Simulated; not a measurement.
# NbH (quintet): wave-function methods side by side at distance Nb1–H2 = 1.933 Å, def2-TZVP, part 2 of 2

Gaussian basis; def2-TZVP, core rule «outside noble gas», up to 4 orbitals frozen.

## Step 12: Full CI

The input, in.yaml:

```yaml
crystal:
  periodic: [false, false, false]
  atoms:
    - {symbol: Nb, position_ang: [0.000000, 0.000000, 0.000000]}
    - {symbol: H, position_ang: [0.000000, 0.000000, 1.933000]}
basis:
  gaussian: {orbitals: def2-TZVP}
magnetization: {spin_polarized: false, initial_magnetization: 4}
correlation: {method: fci, electrons: outside_noble_gas}
```

Launch:

```console
> dft run in.yaml --threads 1 --pin off --events-out ev --progress --plain --max-ram 2393MiB
```

Log, shortened:

```text
Functional definition: HF
  name "HF"
  cite "Fock, Z. Phys. 61, 126 (1930) doi:10.1007/BF01340294"
  parent pbe
[...]
681 factors; integrals over basis functions are off by at most 1.7e-7 eV
[...]
mean field -1547.89578029 eV, -56.8841207241 hartree, gradient 2.5e-6 eV, S^2 6.000000; 24 other end points of the search recorded, 0 dependent functions left out
[...]
determinant -1547.89578029 eV, -56.8841207241 hartree, with singles and doubles -1550.03028725 eV, -56.9625624083 hartree
determinant -1547.12974504 eV, -56.8559694480 hartree, with singles and doubles -1549.05743326 eV, -56.9268106836 hartree
determinant -1546.83660132 eV, -56.8451966151 hartree, with singles and doubles -1548.81791594 eV, -56.9180085843 hartree
4 core orbitals not correlated: weight in the atoms' cores, before any rotation towards them, 1.000 or more for the frozen orbitals, at most 0.000 for the correlated occupied ones
reference -1547.89578029 eV, -56.8841207241 hartree; 5, 1 occupied and 37, 41 virtual orbitals, 681 factors
state -1550.11017228 eV, -56.9654981290 hartree
Total energy: -1550.11017228 eV, -56.9654981290 hartree
```

Run time: 13 min. Hardware: 1 thread of Intel Xeon at 2.60GHz, shared host; peak memory 1.6 GiB.

From the report: 8,946,172 determinants, symmetry A2.

## Step 13: How many determinants matter

Natural occupations of the FCI state about the gap (report; correlated orbitals 1 to 10): 1.925, 0.989, 0.985, 0.985, 0.983, 0.048, 0.010, 0.010, 0.010, 0.007. The count of effectively unpaired electrons, Σ n²(2 − n)², is 4.03; a single determinant of this spin has 4.

## Step 14: The ladder

The yardstick is full CI for this spin, exact in this basis with these frozen cores. Rows without a time are mean-field rows or come out of runs for another level: lower rungs of the coupled-cluster runs, CASSCF and MRCISD of the multireference runs, or the Hartree-Fock search. The times of RCCSD(T), UCCSD(T) include forces.

Differences are taken before rounding.

```
          method  energy from the lowest ROHF (kJ/mol)  from FCI (kJ/mol)    time
             ROHF                                  0.0             +213.7        
             UHF                                -16.2             +197.5        
            RMP2                               -161.7              +51.9        
            UMP2                               -174.7              +38.9        
            CISD                               -200.7              +13.0   3.6 s
           RCCSD                               -206.5               +7.1        
           UCCSD                               -216.4               -2.7        
        RCCSD(T)                               -211.8               +1.8    12 s
        UCCSD(T)                               -221.5               -7.9   9.5 s
          RCCSDT                               -213.7                0.0        
          UCCSDT                               -223.3               -9.7        
       RCCSDT(Q)                               -213.8               -0.1    18 s
       UCCSDT(Q)                               -223.5               -9.8    18 s
     CASSCF pair                                -46.2             +167.4        
     NEVPT2 pair                               -159.4              +54.3   5.5 s
     MRCISD pair                               -204.9               +8.8        
   MRCISD+Q pair                               -211.6               +2.0     6 s
  CASSCF valence                                -46.9             +166.7        
  NEVPT2 valence                               -160.0              +53.6   2.7 s
  MRCISD valence                               -205.2               +8.4        
MRCISD+Q valence                               -211.9               +1.7   3.2 s
             FCI                               -213.7                  0  13 min
```

Among the levels timed on like hardware and quicker than the yardstick, those that no quicker one beats, quickest first: NEVPT2 valence (2.7 s, +53.6 kJ/mol); MRCISD+Q valence (3.2 s, +1.7 kJ/mol); RCCSDT(Q) (18 s, -0.1 kJ/mol).

## Step 15: Summary of results

The summary covers parts 1 to 2.

```
                         quantity                                                                value
          FCI from the ROHF energy                                                           -2.2144 eV
                    RMP2 from FCI                                                         +51.9 kJ/mol
                    UMP2 from FCI                                                         +38.9 kJ/mol
                   RCCSD from FCI                                                          +7.1 kJ/mol
                RCCSD(T) from FCI                                                          +1.8 kJ/mol
                UCCSD(T) from FCI                                                          -7.9 kJ/mol
               RCCSDT(Q) from FCI                                                          -0.1 kJ/mol
               UCCSDT(Q) from FCI                                                          -9.8 kJ/mol
             NEVPT2 pair from FCI                                                         +54.3 kJ/mol
           MRCISD+Q pair from FCI                                                          +2.0 kJ/mol
          NEVPT2 valence from FCI                                                         +53.6 kJ/mol
levels within 1 kcal/mol (43 meV)  UCCSD, RCCSD(T), RCCSDT, RCCSDT(Q), MRCISD+Q pair, MRCISD+Q valence
                    T1 diagnostic                                                                0.056
   effectively unpaired electrons                                                                 4.03
```

**Reading.** RCCSD(T) misses by +1.8 kJ/mol, 0.9 % of the correlation energy. CCSD(T) misses by +1.8 kJ/mol on the restricted determinant and by -7.9 kJ/mol on the unrestricted one; the two need not hold the same state or core. UCCSD, UCCSD(T), UCCSDT, UCCSDT(Q) fall below full CI: unrestricted runs freeze a spin-polarised core, another one than full CI's, and coupled cluster isn't variational. The occupations are near whole numbers, but T1 = 0.056 shows that the orbitals relax strongly. Of the multireference levels listed MRCISD+Q valence comes nearest in total energy (+1.7 kJ/mol), which doesn't show that its space is the better one. These misses are within one basis, not against nature; the frozen cores of restricted and unrestricted runs differ, which can shift their rows.

Levels on UHF freeze UHF's core orbitals, full CI those of ROHF, so the U rows can settle a little off it for that reason alone.

With open shells the CI space here admits some higher excitations, so it is larger than plain CISD.

For cost: RCCSDT(Q) gets within 0.1 kJ/mol in 18 s, where FCI took 13 min; the quickest level in the cost chart, NEVPT2 valence, takes 2.7 s and misses by 53.6 kJ/mol.
